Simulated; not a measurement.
# AlAs+ (doublet): wave-function methods side by side, cc-pVTZ

Aim: climb from Hartree-Fock through coupled cluster for AlAs+ (doublet) at one geometry and basis, and see what each rung misses.

Computed with an electronic-structure code, Gaussian basis. Level: cc-pVTZ, core rule «outside noble gas», up to 19 orbitals frozen.

The runs, in order: UHF; CCSD(T) on ROHF; CCSD(T) on UHF; BCCD(T) on ROHF; CISD as a restricted active space (open shells left free, so some higher excitations enter); CCSDT(Q) on ROHF; CCSDT(Q) on UHF.

6 further runs of the same task are left out: 2 for a known fault of the program, 2 that didn't finish, 2 set aside as unsound or not needed. Runs told in other sessions of the task aren't counted.

### Step 1. What is computed

The geometry is a PBE0/def2-TZVP stationary point (not a proven minimum). No spin-orbit coupling is included. The filled d shell of As may be among the frozen orbitals whatever the setting's name suggests.

2 atoms, charge 1, spin multiplicity 2.

Atoms are counted from 1 here; the program's logs count them from 0.

Bond lengths: Al1–As2 2.491 Å.


### Step 2. UHF

Input file in.yaml:

```yaml
crystal:
  periodic: [false, false, false]
  atoms:
    - {symbol: Al, position_ang: [0.000000, 0.000000, 0.000000]}
    - {symbol: As, position_ang: [0.000000, 0.000000, 2.491200]}
basis:
  gaussian: {orbitals: cc-pVTZ}
total_charge: 1
magnetization: {spin_polarized: true, initial_magnetization: 1}
hamiltonian: {xc: hf}
output: {orbitals: {seedname: orbitals}}
```

Started as:

```
dft run in.yaml --threads 1 --pin off --events-out ev --progress --plain --max-ram 2393MiB
```

Standard output:

```text
Functional definition: HF
  name "HF"
  cite "Fock, Z. Phys. 61, 126 (1930) doi:10.1007/BF01340294"
  parent pbe
  exchange = exact_x
  correlation = 0
510 factors; integrals over basis functions are off by at most 7.8e-4 eV
mean field evaluation 1: about -67368.5345 eV, gradient 1.4e1 eV
mean field evaluation 2: about -67368.5709 eV, gradient 1.4e1 eV
mean field evaluation 4: about -67370.7449 eV, gradient 1.5e0 eV
mean field evaluation 8: about -67370.8184 eV, gradient 3.4e-1 eV
mean field evaluation 16: about -67372.3807 eV, gradient 3.6e0 eV
mean field evaluation 32: about -67371.0516 eV, gradient 2.6e-1 eV
mean field evaluation 64: about -67371.0634 eV, gradient 1.9e-3 eV
mean field evaluation 96: about -67372.0856 eV, gradient 1.9e0 eV
mean field evaluation 128: about -67372.3965 eV, gradient 1.2e0 eV
mean field evaluation 160: about -67368.1658 eV, gradient 8.2e0 eV
mean field evaluation 192: about -67369.0735 eV, gradient 4.7e0 eV
mean field evaluation 224: about -67370.7707 eV, gradient 1.8e-1 eV
mean field evaluation 256: about -67372.1288 eV, gradient 5.4e0 eV
mean field evaluation 288: about -67361.4087 eV, gradient 1.6e1 eV
mean field -67372.71123888 eV, -2475.9014711651 hartree, gradient 1.2e-5 eV, S^2 1.829515; 7 other end points of the search recorded, 0 dependent functions left out
reference -67372.71123888 eV, -2475.9014711651 hartree; 23, 22 occupied and 54, 55 virtual orbitals, 510 factors
Total energy: -67372.71123888 eV, -2475.9014711651 hartree
```

Run time: 8.5 s. Hardware: 1 thread of Arm Neoverse V1, shared host.

From the report: ⟨S²⟩ of the determinant 1.830 (pure doublet: 0.75). The determinant of HF (⟨S²⟩ 1.83) is far from a pure spin state, so its energy mixes those of several spin states; that is harmless only where they are near-degenerate.

### Step 3. CCSD(T) on ROHF

Input file in.yaml:

```yaml
crystal:
  periodic: [false, false, false]
  atoms:
    - {symbol: Al, position_ang: [0.000000, 0.000000, 0.000000]}
    - {symbol: As, position_ang: [0.000000, 0.000000, 2.491200]}
basis:
  gaussian: {orbitals: cc-pVTZ}
total_charge: 1
magnetization: {spin_polarized: false, initial_magnetization: 1}
correlation: {method: ccsd_t, electrons: outside_noble_gas}
output: {forces: true}
```

The command is unchanged.

Standard output (excerpt; [...] marks lines left out):

```text
Functional definition: HF
  name "HF"
  cite "Fock, Z. Phys. 61, 126 (1930) doi:10.1007/BF01340294"
  parent pbe
[...]
510 factors; integrals over basis functions are off by at most 7.8e-4 eV
[...]
mean field -67370.92268763 eV, -2475.8357431190 hartree, gradient 2.6e-6 eV, S^2 0.750000; 18 other end points of the search recorded, 0 dependent functions left out
[...]
determinant -67370.92268763 eV, -2475.8357431190 hartree, with singles and doubles -67375.54837306 eV, -2476.0057339231 hartree
determinant -67370.91113804 eV, -2475.8353186791 hartree, with singles and doubles -67375.37248083 eV, -2475.9992700026 hartree
determinant -67370.77384440 eV, -2475.8302732309 hartree, with singles and doubles -67375.09503882 eV, -2475.9890741969 hartree
determinant -67370.74049133 eV, -2475.8290475283 hartree, with singles and doubles -67375.25723339 eV, -2475.9950347375 hartree
[...]
determinant -67370.92268763 eV, -2475.8357431190 hartree, with no singles and doubles
[...]
unrestricted determinant -67372.71123888 eV, -2475.9014711651 hartree, S^2 1.8295
19 core orbitals not correlated: weight in the atoms' cores, before any rotation towards them, 1.000 or more for the frozen orbitals, at most 0.000 for the correlated occupied ones
reference -67370.69119759 eV, -2475.8272360169 hartree; 4, 3 occupied and 54, 55 virtual orbitals, 510 factors
second order -3.78958838 eV of doubles, -0.06460884 eV of singles
cycle   1  -4.65264268 eV  change    5.0e-7 eV  update   6.9e-5
[...]
cycle  22  -4.65263942 eV  change   -6.9e-8 eV  update   7.5e-7
perturbative correction -0.30587475 eV, -0.0112406898 hartree
[...]
Total energy: -67375.64971176 eV, -2476.0094580516 hartree
Atom 0 at     0.000000     0.000000     0.000000 Å, force     0.000000     0.000000     0.985793 eV/Å
Atom 1 at     0.000000     0.000000     2.491200 Å, force    -0.000000    -0.000000    -0.985793 eV/Å
Dipole moment:     0.000000     0.000000    -1.267639 e Å
```

Run time: 1.9 min. Hardware: 1 thread of Arm Neoverse V1, shared host; peak memory 0.28 GiB.

From the report: correlation -4.9585 eV; T1 0.053; largest double amplitude 0.15.

### Step 4. CCSD(T) on UHF

Changes to in.yaml since step 3:

```diff
@@ -8,3 +8,3 @@
 total_charge: 1
-magnetization: {spin_polarized: false, initial_magnetization: 1}
+magnetization: {spin_polarized: true, initial_magnetization: 1}
 correlation: {method: ccsd_t, electrons: outside_noble_gas}
```

Launched as before.

Standard output (excerpt; [...] marks lines left out):

```text
Functional definition: HF
  name "HF"
  cite "Fock, Z. Phys. 61, 126 (1930) doi:10.1007/BF01340294"
  parent pbe
[...]
510 factors; integrals over basis functions are off by at most 7.8e-4 eV
[...]
mean field -67372.71123888 eV, -2475.9014711651 hartree, gradient 2.2e-6 eV, S^2 1.829515; 18 other end points of the search recorded, 0 dependent functions left out
determinant -67372.71123888 eV, -2475.9014711651 hartree, with singles and doubles -67376.32766435 eV, -2476.0343723497 hartree
determinant -67372.46846964 eV, -2475.8925495600 hartree, with singles and doubles -67376.19168487 eV, -2476.0293751959 hartree
determinant -67371.12845299 eV, -2475.8433048563 hartree, with singles and doubles -67375.39098663 eV, -2475.9999500784 hartree
determinant -67371.06337501 eV, -2475.8409132846 hartree, with singles and doubles -67375.17362049 eV, -2475.9919620199 hartree
[...]
19 core orbitals not correlated: weight in the atoms' cores, before any rotation towards them, 1.000 or more for the frozen orbitals, at most 0.000 for the correlated occupied ones
reference -67372.71123888 eV, -2475.9014711651 hartree; 4, 3 occupied and 54, 55 virtual orbitals, 510 factors
second order -2.80391323 eV of doubles, -0.00000000 eV of singles
cycle   1  -3.58924350 eV  change    1.4e-6 eV  update   3.4e-6
[...]
cycle   5  -3.58924134 eV  change   -2.5e-8 eV  update   2.1e-7
perturbative correction -0.19016308 eV, -0.0069883644 hartree
WARN: the results are in doubt because among natural orbitals full CI differs from the method by +0.457 eV
[...]
Total energy: -67376.49064330 eV, -2476.0403617157 hartree
Atom 0 at     0.000000     0.000000     0.000000 Å, force    -0.000000     0.000000    -0.404275 eV/Å
Atom 1 at     0.000000     0.000000     2.491200 Å, force     0.000000    -0.000000     0.404275 eV/Å
Dipole moment:    -0.000000     0.000000    -1.024437 e Å
In doubt: among natural orbitals full CI differs from the method by +0.457 eV
```

Wall time 68 s (1 thread of Arm Neoverse V1, shared host); peak memory 0.28 GiB.

From the report: ⟨S²⟩ of the determinant 1.830 (pure doublet: 0.75); correlation -3.7794 eV; T1 0.026; largest double amplitude 0.08. The determinant of CCSD(T) (⟨S²⟩ 1.83) is far from a pure spin state, so its energy mixes those of several spin states; high orders of coupled cluster remove much of that, low ones don't. Mind the lines of doubt at the end of the log.

### Step 5. BCCD(T) on ROHF

Input file in.yaml:

```yaml
crystal:
  periodic: [false, false, false]
  atoms:
    - {symbol: Al, position_ang: [0.000000, 0.000000, 0.000000]}
    - {symbol: As, position_ang: [0.000000, 0.000000, 2.491200]}
basis:
  gaussian: {orbitals: cc-pVTZ}
total_charge: 1
magnetization: {spin_polarized: false, initial_magnetization: 1}
correlation: {method: bccd_t, electrons: outside_noble_gas}
```

Same command.

Standard output (excerpt; [...] marks lines left out):

```text
Functional definition: HF
  name "HF"
  cite "Fock, Z. Phys. 61, 126 (1930) doi:10.1007/BF01340294"
  parent pbe
[...]
510 factors; integrals over basis functions are off by at most 7.8e-4 eV
[...]
mean field -67370.92268763 eV, -2475.8357431190 hartree, gradient 2.6e-6 eV, S^2 0.750000; 18 other end points of the search recorded, 0 dependent functions left out
[...]
determinant -67370.92268763 eV, -2475.8357431190 hartree, with singles and doubles -67375.54837306 eV, -2476.0057339231 hartree
determinant -67370.91113804 eV, -2475.8353186791 hartree, with singles and doubles -67375.37248083 eV, -2475.9992700026 hartree
determinant -67370.77384440 eV, -2475.8302732309 hartree, with singles and doubles -67375.09503882 eV, -2475.9890741969 hartree
determinant -67370.74049133 eV, -2475.8290475283 hartree, with singles and doubles -67375.25723339 eV, -2475.9950347375 hartree
[...]
determinant -67370.69119759 eV, -2475.8272360170 hartree, with singles and doubles -67375.34384078 eV, -2475.9982175004 hartree
determinant -67370.92268763 eV, -2475.8357431190 hartree, with singles and doubles -67375.47542597 eV, -2476.0030531669 hartree
determinant -67370.92268763 eV, -2475.8357431190 hartree, with no singles and doubles
[...]
unrestricted determinant -67372.71123888 eV, -2475.9014711651 hartree, S^2 1.8295
19 core orbitals not correlated: weight in the atoms' cores, before any rotation towards them, 1.000 or more for the frozen orbitals, at most 0.000 for the correlated occupied ones
reference -67370.69119759 eV, -2475.8272360169 hartree; 4, 3 occupied and 54, 55 virtual orbitals, 510 factors
second order -3.78958838 eV of doubles, -0.06460884 eV of singles
cycle   1  -4.62397515 eV  change    2.9e-2 eV  update   2.3e-2
[...]
cycle  15  -4.62090892 eV  change   -1.1e-6 eV  update   2.6e-6
perturbative correction -0.33033268 eV, -0.0121395022 hartree
Total energy: -67375.64243920 eV, -2476.0091907898 hartree
```

Run time: 1.8 min. Hardware: 1 thread of Arm Neoverse V1, shared host.

From the report: correlation -4.9512 eV; largest double amplitude 0.15.

### Step 6. CISD as a restricted active space (open shells left free, so some higher excitations enter)

Changes to in.yaml since step 5:

```diff
@@ -9,2 +9,2 @@
 magnetization: {spin_polarized: false, initial_magnetization: 1}
-correlation: {method: bccd_t, electrons: outside_noble_gas}
+correlation: {active_space: {ras: {orbitals: [3, 1, 54], electrons: 7, max_holes: 2, max_particles: 2}, fixed_orbitals: true}}
```

The command is unchanged.

Standard output (excerpt; [...] marks lines left out):

```text
Functional definition: HF
  name "HF"
  cite "Fock, Z. Phys. 61, 126 (1930) doi:10.1007/BF01340294"
  parent pbe
[...]
510 factors; integrals over basis functions are off by at most 7.8e-4 eV
[...]
mean field -67370.92268763 eV, -2475.8357431190 hartree, gradient 5.5e-6 eV, S^2 0.750000; 17 other end points of the search recorded, 0 dependent functions left out
reference -67370.92268763 eV, -2475.8357431190 hartree; 23, 22 occupied and 54, 55 virtual orbitals, 510 factors
state -67375.12169621 eV, -2475.9900538379 hartree
Total energy: -67375.12169621 eV, -2475.9900538379 hartree
```

Run time: 12 s. Hardware: 1 thread of Arm Neoverse V1, shared host.

From the report: 37,070 determinants.

### Step 7. CCSDT(Q) on ROHF

Changes to in.yaml since step 6:

```diff
@@ -9,2 +9,2 @@
 magnetization: {spin_polarized: false, initial_magnetization: 1}
-correlation: {active_space: {ras: {orbitals: [3, 1, 54], electrons: 7, max_holes: 2, max_particles: 2}, fixed_orbitals: true}}
+correlation: {method: ccsdt_q, electrons: outside_noble_gas}
```

Launched as before.

Standard output (excerpt; [...] marks lines left out):

```text
Functional definition: HF
  name "HF"
  cite "Fock, Z. Phys. 61, 126 (1930) doi:10.1007/BF01340294"
  parent pbe
[...]
845 factors; integrals over basis functions are off by at most 1.4e-7 eV
[...]
mean field -67370.92269040 eV, -2475.8357432207 hartree, gradient 4.2e-6 eV, S^2 0.750000; 18 other end points of the search recorded, 0 dependent functions left out
[...]
determinant -67370.92269040 eV, -2475.8357432207 hartree, with singles and doubles -67375.54837496 eV, -2476.0057339928 hartree
determinant -67370.91114046 eV, -2475.8353187681 hartree, with singles and doubles -67375.37250195 eV, -2475.9992707787 hartree
determinant -67370.77384679 eV, -2475.8302733189 hartree, with singles and doubles -67375.09505197 eV, -2475.9890746803 hartree
determinant -67370.74049385 eV, -2475.8290476208 hartree, with singles and doubles -67375.25721102 eV, -2475.9950339152 hartree
[...]
determinant -67370.92269040 eV, -2475.8357432207 hartree, with singles and doubles -67375.47543087 eV, -2476.0030533469 hartree
determinant -67370.92269040 eV, -2475.8357432207 hartree, with no singles and doubles
unrestricted determinant -67372.71124370 eV, -2475.9014713420 hartree, S^2 1.8295
19 core orbitals not correlated: weight in the atoms' cores, before any rotation towards them, 1.000 or more for the frozen orbitals, at most 0.000 for the correlated occupied ones
reference -67370.69120111 eV, -2475.8272361460 hartree; 4, 3 occupied and 54, 55 virtual orbitals, 845 factors
second order -3.78960255 eV of doubles, -0.06460895 eV of singles
cycle   1  -4.29997113 eV  change   -4.4e-1 eV  update   1.1e-1
[...]
cycle  33  -5.02728633 eV  change    4.7e-8 eV  update   3.8e-7
perturbative correction -0.03860798 eV, -0.0014188170 hartree
WARN: in the space of 8 natural orbitals, full CI finds another state of this spin 0.119 eV below this run's state, or below the method's energy where it doesn't find this run's state
Total energy: -67375.75709541 eV, -2476.0134043279 hartree
```

Wall time 3.6 min (1 thread of Arm Neoverse V1, shared host); peak memory 0.58 GiB.

From the report: correlation -5.0659 eV; T1 0.057; largest double amplitude 0.30. The report marks this result as in doubt.

### Step 8. CCSDT(Q) on UHF

Changes to in.yaml since step 7:

```diff
@@ -8,3 +8,3 @@
 total_charge: 1
-magnetization: {spin_polarized: false, initial_magnetization: 1}
+magnetization: {spin_polarized: true, initial_magnetization: 1}
 correlation: {method: ccsdt_q, electrons: outside_noble_gas}
```

Same command.

Standard output (excerpt; [...] marks lines left out):

```text
Functional definition: HF
  name "HF"
  cite "Fock, Z. Phys. 61, 126 (1930) doi:10.1007/BF01340294"
  parent pbe
[...]
845 factors; integrals over basis functions are off by at most 1.4e-7 eV
[...]
mean field -67372.71124370 eV, -2475.9014713420 hartree, gradient 1.9e-6 eV, S^2 1.829516; 19 other end points of the search recorded, 0 dependent functions left out
determinant -67372.71124370 eV, -2475.9014713420 hartree, with singles and doubles -67376.32795047 eV, -2476.0343828645 hartree
determinant -67372.46847424 eV, -2475.8925497290 hartree, with singles and doubles -67376.19201094 eV, -2476.0293871790 hartree
determinant -67371.12845567 eV, -2475.8433049550 hartree, with singles and doubles -67375.39165276 eV, -2475.9999745580 hartree
determinant -67371.06338009 eV, -2475.8409134712 hartree, with singles and doubles -67375.17555211 eV, -2475.9920330056 hartree
[...]
determinant -67372.46847424 eV, -2475.8925497290 hartree, with singles and doubles -67376.16824279 eV, -2476.0285137153 hartree
determinant -67371.04128335 eV, -2475.8401014311 hartree, with singles and doubles -67375.55994082 eV, -2476.0061590304 hartree
19 core orbitals not correlated: weight in the atoms' cores, before any rotation towards them, 1.000 or more for the frozen orbitals, at most 0.000 for the correlated occupied ones
reference -67372.71124370 eV, -2475.9014713420 hartree; 4, 3 occupied and 54, 55 virtual orbitals, 845 factors
second order -2.80391719 eV of doubles, -0.00000000 eV of singles
cycle   1  -3.29300038 eV  change   -4.9e-1 eV  update   8.1e-2
[...]
cycle   6  -4.05100122 eV  change   -2.0e-7 eV  update   6.9e-8
perturbative correction -0.15797219 eV, -0.0058053709 hartree
WARN: the results are in doubt because among natural orbitals full CI differs from the method by +0.856 eV
Total energy: -67376.92021710 eV, -2476.0561482618 hartree
In doubt: among natural orbitals full CI differs from the method by +0.856 eV
```

It took 3.3 min on 1 thread of Arm Neoverse V1, shared host; peak memory 0.56 GiB.

From the report: ⟨S²⟩ of the determinant 1.830 (pure doublet: 0.75); correlation -4.2090 eV; T1 0.036; largest double amplitude 0.51. The determinant of CCSDT(Q) (⟨S²⟩ 1.83) is far from a pure spin state, so its energy mixes those of several spin states; high orders of coupled cluster remove much of that, low ones don't. The program marks this result as in doubt; its last lines say why.

### Step 9. Misses and costs

No level here is safe as a reference; RCCSDT(Q) serves as a yardstick only. Rows without a time are mean-field rows or come out of runs for another level: lower rungs of the coupled-cluster runs, or the Hartree-Fock search. The times of RCCSD(T), UCCSD(T) include forces.

Differences are taken before rounding.

```tsv
method	energy from the lowest ROHF (kJ/mol)	from RCCSDT(Q) (kJ/mol)	time
UHF	-172.6	+293.9	
RMP2	-349.5	+116.9	
UMP2	-443.1	+23.3	
CISD	-405.1	+61.3	12 s
RCCSD	-426.6	+39.9	
UCCSD	-518.9	-52.4	
RCCSD(T)	-456.1	+10.4	1.9 min
UCCSD(T)	-537.2	-70.8	68 s
BCCD(T)	-455.4	+11.1	1.8 min
RCCSDT	-462.7	+3.7	
UCCSDT	-563.4	-97.0	
RCCSDT(Q)	-466.4	0	3.6 min
UCCSDT(Q)	-578.7	-112.2	3.3 min
```

Among the levels timed on like hardware and quicker than the yardstick, those that no quicker one beats, quickest first: CISD (12 s, +61.3 kJ/mol); BCCD(T) (1.8 min, +11.1 kJ/mol); RCCSD(T) (1.9 min, +10.4 kJ/mol).


The program flags UCCSD(T), RCCSDT(Q), UCCSDT(Q) as in doubt (see the logs), so the zero of the table is itself unsure.

### Step 10. Outcome

| quantity | value |
| --- | --- |
| RCCSDT(Q) from the ROHF energy | -4.8344 eV |
| RMP2 from RCCSDT(Q) | +116.9 kJ/mol |
| UMP2 from RCCSDT(Q) | +23.3 kJ/mol |
| RCCSD from RCCSDT(Q) | +39.9 kJ/mol |
| RCCSD(T) from RCCSDT(Q) | +10.4 kJ/mol |
| UCCSD(T) from RCCSDT(Q) | -70.8 kJ/mol |
| UCCSDT(Q) from RCCSDT(Q) | -112.2 kJ/mol |
| T1 diagnostic | 0.053 |

**Reading.** RCCSD(T) lands +10.4 kJ/mol from the yardstick (2.2 % of the correlation energy). CCSD(T) misses by +10.4 kJ/mol on the restricted determinant and by -70.8 kJ/mol on the unrestricted one; the two need not hold the same state or core. Coupled cluster took another determinant than the lowest Hartree-Fock one. Warnings: spin contamination; coupled cluster took another determinant than the lowest; large T1 diagnostic.

The restricted and unrestricted ladders end 1.16 eV apart at CCSDT(Q), which points to two states or an unsound top rung; rows of one don't measure the error of the other.

The record of RCCSDT(Q) warns that a lower state exists, so misses against it don't rank the levels where they reach that state.

With open shells the CI space here admits some higher excitations, so it is larger than plain CISD.
